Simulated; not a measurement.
# YCl3: a trial structure relaxed, part 2 of 2

Where does YCl3 go from the start given, structure reported for this formula (C2/m, No. 12)?

DFT PBE, scalar-relativistic, plane waves, PAW. The steps go on from the part before.

### 4 Relaxation repeated from the new cell

File input.yaml:

```yaml
crystal:
  lattice:
    - [3.4955555559, -6.045670299, 0.0123708002]
    - [3.4955555559, 6.045670299, 0.0123708002]
    - [-2.3101101862, 0.0, 6.7219075535]
  atoms:
    - { symbol: "Y", position: [0.8333865888, 0.1666134112, 0.0] }
    - { symbol: "Y", position: [0.1666134112, 0.8333865888, 0.0] }
    - { symbol: Cl, position: [0.1969018354, 0.1969018354, 0.2229639704] }
    - { symbol: Cl, position: [0.8030981646, 0.8030981646, 0.7770360296] }
    - { symbol: Cl, position: [0.0525724084, 0.4273066532, 0.7780945443] }
    - { symbol: Cl, position: [0.5726933468, 0.9474275916, 0.2219054557] }
    - { symbol: Cl, position: [0.9474275916, 0.5726933468, 0.2219054557] }
    - { symbol: Cl, position: [0.4273066532, 0.0525724084, 0.7780945443] }
basis:
  ecutwfc: 420
kpoints:
  mp_grid: { grid: [4, 4, 4] }
hamiltonian:
  xc: pbe
scf:
  occupations: { method: gaussian, width: 0.02 }
output:
  forces: true
  stress: true
  eigenvalues: true
  write_density: true
  write_potential: true
  elf: true
  volumetric_format: npy
relax:
  adjacent_minimum: "off"
  f_tol: 0.01
  max_steps: 80
  cell: { stress_tol: 0.05 }
```

Command:

```sh
$ dft run input.yaml --threads 1 --pin off --max-ram 2560MiB --backend cpu --events-out ev --progress --plain --runs-dir out
```

The log of the run:

```text
Warning: RAYON_NUM_THREADS=1 ignored (pool sized by the plan → 1); use --threads N
Engine: dft, x86_64-unknown-linux-gnu
Pseudopotentials: kind: paw
Pseudopotential: Y, paw, valence charge 11, recommended cutoff 420 eV (normal), Y.paw
Pseudopotential: Cl, paw, valence charge 7, recommended cutoff 420 eV (normal), Cl.paw
Functional definition: PBE
  parameter kappa = 0.804
  parameter beta = 0.06672455060314922
  exchange = pbe_x(kappa = kappa, mu = beta*pi^2/3)
  correlation = pbe_c(beta = beta)
Crystal: 8 atoms, lattice volume = 284.453 Å³
Basis set: ecut = 420 eV, 5571 PW (Γ), exchange–correlation on 96×96×96 points (8 copies of the dense FFT grid, shifted against one another)
Bands: 40, of which v1, the nominal top of the filled ones, is band 32 counted from 1 (31 counted from 0)
Symmetry: 4 space group operations
Space group: C2/m (ITA 12), of the structure as read, at distance tolerance 6.6e-5 Å
k-points: 24 of 64
Non-local potential: Y, projectors of the file, l = 0: 3, l = 1: 2, l = 2: 2, l = 3: 1
Non-local potential: Cl, projectors of the file, l = 0: 2, l = 1: 2, l = 2: 2
PAW form: soft (Blöchl's): semilocal exchange-correlation on the pseudo side does not see the compensation charge
PAW one-centre angular grid: Y, 590 points (default); XC on 64 Gauss nodes
PAW one-centre angular grid: Cl, 110 points (default); XC on 64 Gauss nodes
Initial density: superposition of atomic densities (neutral atoms: chi_scale 0, normalization atom), corrected by the library's trained network
Initial wavefunctions: pseudopotential atomic-orbital guess
Functional: x = pbe(κ = 0.804, μ = 0.2195149727645171), c = pbe(β = 0.06672455060314922)
SCF iter   1: F=—  HF=-14192.860427 eV  |F-HF|=—  |Δ(HF+E_count)|=         —  Δρ=7.32e-4  dr2=1.27e-3  ethr=1.77e-3  ⟨swp⟩=7.4  Hψ=3924  notcnv=0
preconditioner: auto → Resta (q_TF=auto, 2.128 Å⁻¹)  ε∞=3.4  [insulator: Δε(μ)=4.984 eV  Ē_g=9.756 eV  σ=0.020 eV  W_gap=1.00  n_scr=44 (ndim 8)  ℏωp=15.3 eV  f_vac=0.244  D(μ)=0.00/eV (n_scr^D=0)  ε∞_Penn≈3.4]
SCF iter   2: F=—  HF=-14192.862661 eV  |F-HF|=—  |Δ(HF+E_count)|=   2.23e-3  Δρ=4.12e-4  dr2=3.05e-4  ethr=1.98e-6  ⟨swp⟩=3.0  Hψ=2098  notcnv=0  defer=44
SCF iter   3: F=—  HF=-14192.862979 eV  |F-HF|=—  |Δ(HF+E_count)|=   3.19e-4  Δρ=8.78e-5  dr2=2.38e-5  ethr=4.76e-7  ⟨swp⟩=2.4  Hψ=1555  notcnv=0  defer=44
SCF iter   4: F=—  HF=-14192.863258 eV  |F-HF|=—  |Δ(HF+E_count)|=   2.79e-4  Δρ=3.17e-5  dr2=4.53e-6  ethr=3.72e-8  ⟨swp⟩=2.2  Hψ=1418  notcnv=0  defer=44
SCF iter   5: F=—  HF=-14192.863260 eV  |F-HF|=—  |Δ(HF+E_count)|=   2.28e-6  Δρ=8.15e-6  dr2=4.00e-7  ethr=7.08e-9  ⟨swp⟩=2.0  Hψ=1385  notcnv=0  defer=44
SCF iter   6: F=-14192.863261 eV  HF=-14192.863261 eV  |F-HF|=3.65e-9  |Δ(HF+E_count)|=   1.88e-7  Δρ=2.43e-6  dr2=3.07e-8  ethr=1.56e-10  ⟨swp⟩=14.9  Hψ=6840  notcnv=0
SCF 1 converged in 6 iterations: F = -14192.863261 eV  dr2 = 3.07e-8
relax step   1: F+E_penalty+E_count = -14192.86326063 eV  Δ(F+E_penalty+E_count) = +0.000e0 eV  max|allowed force component| = 1.532e-3 eV/Å  Δτ_max = 0.0000 Å  P = +0.018 GPa  Ω = 284.453 Å³  (6 SCF iters, dr2 threshold 1.00e-7 eV, accepted)
Initial density: handed on by an earlier stage of this run
Initial wavefunctions: pseudopotential atomic-orbital guess (no wavefunctions were taken with the density)
iter 1 solved again at ethr=3.77e-7 eV; its pass at ethr=3.10e-3 eV (dr2=2.41e-4 eV) is discarded
SCF iter   1: F=—  HF=-14192.863004 eV  |F-HF|=—  |Δ(HF+E_count)|=         —  Δρ=2.29e-6  dr2=2.80e-8  ethr=3.77e-7  ⟨swp⟩=3.0  Hψ=6605  notcnv=0
eigensolver tolerance schedule: the retry pair's looser diagonalisation over-reported the residual by 8621.06 of it (diagonalisation noise at an unbounded share of the residual, at the tolerance the schedule requests for it); recorded, not acted on — ethr = c·dr2/N_el stays at c = 1.0e-1
preconditioner: auto → Resta (q_TF=auto, 2.128 Å⁻¹)  ε∞=3.4  [insulator: Δε(μ)=4.998 eV  Ē_g=9.769 eV  σ=0.020 eV  W_gap=1.00  n_scr=44 (ndim 8)  ℏωp=15.3 eV  f_vac=0.241  D(μ)=0.00/eV (n_scr^D=0)  ε∞_Penn≈3.4]
SCF iter   2: F=—  HF=-14192.863261 eV  |F-HF|=—  |Δ(HF+E_count)|=   2.57e-4  Δρ=1.47e-6  dr2=1.22e-8  ethr=4.37e-11  ⟨swp⟩=3.2  Hψ=2199  notcnv=0
SCF iter   3: F=—  HF=-14192.863261 eV  |F-HF|=—  |Δ(HF+E_count)|=   6.62e-9  Δρ=6.26e-7  dr2=2.21e-9  ethr=1.90e-11  ⟨swp⟩=2.0  Hψ=1392  notcnv=0
SCF iter   4: F=—  HF=-14192.863261 eV  |F-HF|=—  |Δ(HF+E_count)|=  7.19e-10  Δρ=3.31e-7  dr2=3.78e-10  ethr=3.46e-12  ⟨swp⟩=2.5  Hψ=1461  notcnv=0
SCF iter   5: F=-14192.863261 eV  HF=-14192.863261 eV  |F-HF|=2.55e-11  |Δ(HF+E_count)|=  1.58e-10  Δρ=1.10e-7  dr2=2.76e-11  ethr=1.00e-12  ⟨swp⟩=4.5  Hψ=4865  notcnv=0
SCF 2 converged in 5 iterations: F = -14192.863261 eV  dr2 = 2.76e-11
relax step   2: F+E_penalty+E_count = -14192.86326064 eV  Δ(F+E_penalty+E_count) = -8.547e-9 eV  max|allowed force component| = 1.528e-3 eV/Å  Δτ_max = 0.0000 Å  P = +0.018 GPa  Ω = 284.453 Å³  stress off target by 3.66e-2 GPa  SCF on the basis re-selected at this cell (its energy is not comparable with the rows above)  (5 SCF iters)
basis re-selected at this cell: Δ(F+E_penalty+E_count) = -8.547e-9 eV, ΔP = -0.000 GPa vs the last step (what re-selecting the basis moved, of the pressure what is left beyond the Pulay correction that the steps carried, after the strain that the cell walked since its last selection, with what the two solves' SCF thresholds leave and, on support functions, any second-order correction that the steps lacked; it is no measure of the basis error at this ecutwfc). This SCF's stress stands 3.66e-2 GPa from its target on what of the cell is left free (relax.cell.stress_tol is 5.00e-2 GPa) and its largest allowed force component is 1.53e-3 eV/Å (relax.f_tol is 1.00e-2 eV/Å): within both
SCF converged after 5 iterations
Free energy (F): -14192.863261 eV
Harris-Foulkes:  -14192.863261 eV  (|F-HF|=2.55e-11)
Internal energy: -14192.863261 eV  (E = F + TS)
E sigma→0 (E₀):  -14192.863261 eV
Fermi energy:    2.233649 eV
--- Per-component energies (eV) ---
  E_band       = -608.121438
  E_kinetic    = 1573.627045
  E_local      = -4353.554712  (includes V_loc(G=0)·N_el)
  E_nonlocal   = 269.297240
  E_hartree    = 1560.351755
  E_xc         = -990.431608
  E_vxc        = -1131.229602  (∫ρ·V_xc dr)
  E_paw        = -9605.982434  (= ΣΔE_a)
  E_vpaw       = -86.965639  (= ΣTr[D̂ρ^β])
  E_aug_tail   = 0.000545  (compensation charges beyond the density's cutoff)
  E_ewald      = -2646.171092
  E_smearing   = -0.000000  (= −TS)
  E_closure    = 0.000000  (closes the sum)
  Σ components = -14192.863261   (vs F -14192.863261, Δ=0.00e0)
--- Forces (eV/Å), atoms counted from 1 ---
  atom   1  Y      0.00000000    -0.00131180     0.00000000
  atom   2  Y      0.00000000     0.00131180     0.00000000
  atom   3  Cl     0.00010531     0.00000000    -0.00019082
  atom   4  Cl    -0.00010531     0.00000000     0.00019082
  atom   5  Cl     0.00135108    -0.00152769    -0.00036781
  atom   6  Cl    -0.00135108    -0.00152769     0.00036781
  atom   7  Cl    -0.00135108     0.00152769     0.00036781
  atom   8  Cl     0.00135108     0.00152769    -0.00036781
  max |Σ_I F_I| component: 4.34e-19 eV/Å
--- Stress (GPa, compression-positive) ---
        0.007807       0.000000      -0.002921
        0.000000       0.010968       0.000000
       -0.002921       0.000000       0.036277
  P = ⅓ Tr σ = 0.0184 GPa (0.184 kbar)
--- Band table (eV; the first three rows and the last of 24) ---
  k-point 0: bands = ["-40.7296", "-40.7205", "-20.8241", "-20.8240", "-20.7934", "-20.7215", "-20.6961", "-20.6955", "-13.1097", "-12.7162", "-12.7105", "-12.6312", "-12.6250", "-12.5720", "-2.3957", "-2.2817", "-1.7916", "-1.7486", "-1.7041", "-1.6891", "-1.6736", "-1.6472", "-1.3981", "-0.9868", "-0.9860", "-0.8752", "-0.4618", "-0.4363", "-0.4039", "-0.3974", "-0.3870", "-0.2955", "5.1494", "5.2736", "5.2856", "5.3059", "5.3621", "5.3644", "6.0592", "7.2319"]
  k-point 1: bands = ["-40.7296", "-40.7205", "-20.8241", "-20.8240", "-20.7935", "-20.7215", "-20.6962", "-20.6955", "-13.0937", "-12.7162", "-12.7111", "-12.6311", "-12.6250", "-12.5900", "-2.3971", "-2.1611", "-1.7741", "-1.7616", "-1.6833", "-1.6816", "-1.6638", "-1.6576", "-1.4334", "-1.0170", "-0.9732", "-0.8411", "-0.5494", "-0.4363", "-0.4195", "-0.4116", "-0.4070", "-0.3767", "5.1188", "5.2595", "5.2921", "5.3223", "5.3607", "5.3614", "6.4639", "7.2273"]
  k-point 2: bands = ["-40.7296", "-40.7205", "-20.8241", "-20.8240", "-20.7936", "-20.7215", "-20.6962", "-20.6955", "-13.0764", "-12.7162", "-12.7121", "-12.6310", "-12.6241", "-12.6097", "-2.3940", "-2.0096", "-1.7727", "-1.7429", "-1.7106", "-1.6993", "-1.6737", "-1.6390", "-1.3992", "-1.0087", "-0.9893", "-0.8534", "-0.7617", "-0.4409", "-0.4292", "-0.4200", "-0.3986", "-0.3843", "5.0869", "5.2735", "5.2873", "5.3059", "5.3503", "5.3856", "7.1841", "7.2339"]
  k-point 23: bands = ["-40.7265", "-40.7236", "-20.8363", "-20.7936", "-20.7710", "-20.7446", "-20.7276", "-20.6831", "-12.9192", "-12.8324", "-12.7473", "-12.6701", "-12.6411", "-12.5623", "-2.2982", "-2.0858", "-1.9766", "-1.8658", "-1.8018", "-1.6787", "-1.5887", "-1.3023", "-1.1945", "-1.1810", "-0.9367", "-0.7977", "-0.7210", "-0.5794", "-0.5530", "-0.4672", "-0.3469", "-0.3381", "4.8462", "4.8467", "5.1993", "5.2671", "5.6789", "5.7811", "6.6301", "6.9818"]
--- Relaxed structure (1 steps of the walk, 1 accepted, 1 SCFs on fresh bases) ---
  F+E_penalty+E_count = -14192.86326064 eV   max|allowed force component| = 1.528e-3 eV/Å   (the final SCF, on the basis selected at the relaxed cell)
  cell:  # Å, volume = 284.4534 Å³
    - [3.4955555559, -6.045670299, 0.0123708002]
    - [3.4955555559, 6.045670299, 0.0123708002]
    - [-2.3101101862, 0.0, 6.7219075535]
  atoms:
    - { symbol: Y, position: [0.8333865888, 0.16661341119999998, -2.168404344971009e-19] }
    - { symbol: Y, position: [0.16661341119999998, 0.8333865888, -2.168404344971009e-19] }
    - { symbol: Cl, position: [0.1969018354, 0.1969018354, 0.22296397039999996] }
    - { symbol: Cl, position: [0.8030981646, 0.8030981646, 0.7770360296000001] }
    - { symbol: Cl, position: [0.05257240839999994, 0.4273066532, 0.7780945443] }
    - { symbol: Cl, position: [0.5726933467999998, 0.9474275915999999, 0.2219054557] }
    - { symbol: Cl, position: [0.9474275915999999, 0.5726933467999998, 0.2219054557] }
    - { symbol: Cl, position: [0.4273066532, 0.05257240839999994, 0.7780945443] }
```

Run time: 19 s. Hardware: 1 thread of Intel Xeon 6975P-C (Granite Rapids), shared host; peak memory 0.61 GiB.

Relaxation path:

| step | E - E(step 1) (eV/cell) | largest force component (eV/Å) | pressure (GPa) | volume (Å³) |
| --- | --- | --- | --- | --- |
| 1 | 0.0000 | 0.0015 | 0.02 | 284.45 |
| 2 | 0.0000 | 0.0015 | 0.02 | 284.45 |

Step 1 is the start. Step 2 repeats the geometry before it on a plane-wave basis chosen anew for that cell, so its energy need not be comparable with the rows above.

Lengths and angles in the start's conventional setting:

|  | before | after | change |
| --- | --- | --- | --- |
| a (Å) | 6.991 | 6.991 | 0.0 % |
| b (Å) | 12.091 | 12.091 | 0.0 % |
| c (Å) | 7.108 | 7.108 | 0.0 % |
| volume (Å³/atom) | 35.56 | 35.56 | 0.0 % |
| shortest distance (Å) | 2.657 | 2.657 | 0.0 % |
| space group (0.01 Å) | C2/m | C2/m | same |

Forces and stress were held to the start's 4 operations: a distortion of lower symmetry was not tested.

The maps below are laid out on this run's own conventional cell (a, b, c = 6.991, 12.091, 7.108 Å).

Density in a lattice plane of the grid's cell (edges 6.99 and 12.09 Å, at 0.222 of the third edge), which holds Cl.

Ten even steps from '0' (0.00 e/Å³) to '9' (1.76 e/Å³):
```
02894100000000
00110000001210
00000000039951
00000000057381
00256200025620
00573810000000
00399510000000
00012100011000
00000000289410
00000000480910
00000000289410
00012100011000
00399510000000
00573810000000
00256200025620
00000000057381
00000000039951
00110000001210
02894100000000
04809100000000
```
Columns run along the first of these edges and rows up along the second, over one cell in 14 and 20 even steps from the bottom left corner. Atoms in the plane (fractional): Cl at (0.20, 0.00), Cl at (0.70, 0.50), Cl at (0.26, 0.69), Cl at (0.76, 0.19), Cl at (0.26, 0.31), Cl at (0.76, 0.81).

ELF in the same plane.

Values, 12 rows by 6 columns:
```
0.09 0.83 0.61 0.00 0.67 0.62
0.07 0.03 0.06 0.06 0.87 0.83
0.04 0.84 0.85 0.04 0.84 0.85
0.06 0.87 0.83 0.07 0.03 0.06
0.00 0.67 0.62 0.09 0.83 0.61
0.02 0.00 0.00 0.63 0.35 0.88
0.00 0.67 0.62 0.09 0.83 0.61
0.06 0.87 0.83 0.07 0.03 0.06
0.04 0.84 0.85 0.04 0.84 0.85
0.07 0.03 0.06 0.06 0.87 0.83
0.09 0.83 0.61 0.00 0.67 0.62
0.63 0.35 0.88 0.02 0.00 0.00
```
Columns run along the first of these edges and rows up along the second, over one cell in 6 and 12 even steps from the bottom left corner. Atoms in the plane (fractional): Cl at (0.20, 0.00), Cl at (0.70, 0.50), Cl at (0.26, 0.69), Cl at (0.76, 0.19), Cl at (0.26, 0.31), Cl at (0.76, 0.81).

Both are smooth fields of the valence electrons: close to the nuclei they are not physical.

Maxima of ELF outside the ion cores: 0.90 in the shell around Cl, 0.8 Å from Cl.

### 5 Changing settings: symmetry.detect false, chi_scale 0.3

input.yaml: that of step 4 with these lines changed.

```diff
@@ -14,2 +14,3 @@
     - { symbol: Cl, position: [0.4273066532, 0.0525724084, 0.7780945443] }
+  symmetry: { detect: false }
 basis:
@@ -22,14 +23,6 @@
   occupations: { method: gaussian, width: 0.02 }
+  initial_density: { chi_scale: 0.3 }
 output:
   forces: true
+  eigenvalues: true
   stress: true
-  eigenvalues: true
-  write_density: true
-  write_potential: true
-  elf: true
-  volumetric_format: npy
-relax:
-  adjacent_minimum: "off"
-  f_tol: 0.01
-  max_steps: 80
-  cell: { stress_tol: 0.05 }
```

Command:

```sh
$ dft run input.yaml --threads 1 --pin off --max-ram 2560MiB --backend cpu --events-out ev --progress --plain --runs-dir out
```

The log of the run (excerpt; [...] marks lines left out):

```text
Warning: RAYON_NUM_THREADS=1 ignored (pool sized by the plan → 1); use --threads N
[...]
Pseudopotentials: kind: paw
Pseudopotential: Y, paw, valence charge 11, recommended cutoff 420 eV (normal), Y.paw
Pseudopotential: Cl, paw, valence charge 7, recommended cutoff 420 eV (normal), Cl.paw
Functional definition: PBE
[...]
Crystal: 8 atoms, lattice volume = 284.453 Å³
Basis set: ecut = 420 eV, 5571 PW (Γ), exchange–correlation on 96×96×96 points (8 copies of the dense FFT grid, shifted against one another)
Bands: 40, of which v1, the nominal top of the filled ones, is band 32 counted from 1 (31 counted from 0)
Symmetry: 1 space group operations
k-points: 36 of 64 (time reversal used)
[...]
SCF iter   1: F=—  HF=-14286.611967 eV  |F-HF|=—  |Δ(HF+E_count)|=         —  Δρ=3.11e-1  dr2=8.38e2  ethr=3.10e-3  ⟨swp⟩=8.6  Hψ=7406  notcnv=0
[...]
SCF iter  12: F=-14192.863261 eV  HF=-14192.863261 eV  |F-HF|=5.44e-10  |Δ(HF+E_count)|=   2.12e-9  Δρ=5.98e-7  dr2=1.59e-9  ethr=2.68e-11  ⟨swp⟩=2.0  Hψ=4004  notcnv=0
[...]
SCF converged after 12 iterations
Free energy (F): -14192.863261 eV
[...]
E sigma→0 (E₀):  -14192.863261 eV
Fermi energy:    2.233653 eV
[...]
--- Forces (eV/Å), atoms counted from 1 ---
  atom   1  Y     -0.00000011    -0.00130846    -0.00000001
  atom   2  Y      0.00000007     0.00130855    -0.00000010
  atom   3  Cl     0.00010514     0.00000019    -0.00019028
  atom   4  Cl    -0.00010515     0.00000017     0.00019030
  atom   5  Cl     0.00135111    -0.00152778    -0.00036934
  atom   6  Cl    -0.00135116    -0.00152779     0.00036930
  atom   7  Cl    -0.00135138     0.00152767     0.00036929
  atom   8  Cl     0.00135145     0.00152772    -0.00036933
[...]
--- Stress (GPa, compression-positive) ---
        0.007792       0.000000      -0.002918
        0.000000       0.010961      -0.000000
       -0.002918      -0.000000       0.036251
  P = ⅓ Tr σ = 0.0183 GPa (0.183 kbar)
--- Band table (eV; the first three rows and the last of 36) ---
[...]
```

Wall time 34 s (1 thread of Intel Xeon 6975P-C (Granite Rapids), shared host); peak memory 0.6 GiB.

```csv
run,ending,energy change,pressure (GPa),gap (eV),force (eV/Å),cycles,time
step 4,converged,0,0.0,5.00,0.00,-,19 s
variant,converged,0.0 meV/atom,0.0,5.00,0.00,12,34 s
```

The changed use of symmetry and start doesn't alter the result here (within 0.5 meV/atom).

### 6 Results

The summary covers parts 1 to 2. Changes of volume or cell count from the first structure of part 1.

Formation energies count from the elements, computed with the same settings in runs not shown here.

| quantity | value |
| --- | --- |
| cell (conventional) | a = 6.991 Å, b = 12.091 Å, c = 7.108 Å, α = 90.00°, β = 108.76°, γ = 90.00° |
| space group | C2/m (No. 12) |
| volume | 35.56 Å³/atom |
| gap on the mesh | 5.00 eV |
| formation energy from the elements | -2.357 eV/atom |

What this shows: The space group stayed C2/m, and from the first guess the volume went from 31.05 to 35.56 Å³/atom. With -2.36 eV/atom it lies under the elements, which doesn't yet make it stable against other compounds of them. Layers here are held mostly by dispersion, which this level lacks, so their spacing and the stiffness across them are unreliable there.

These are semilocal Kohn-Sham gaps, which aren't the measured quantity. Such gaps usually fall short of the measured ones.
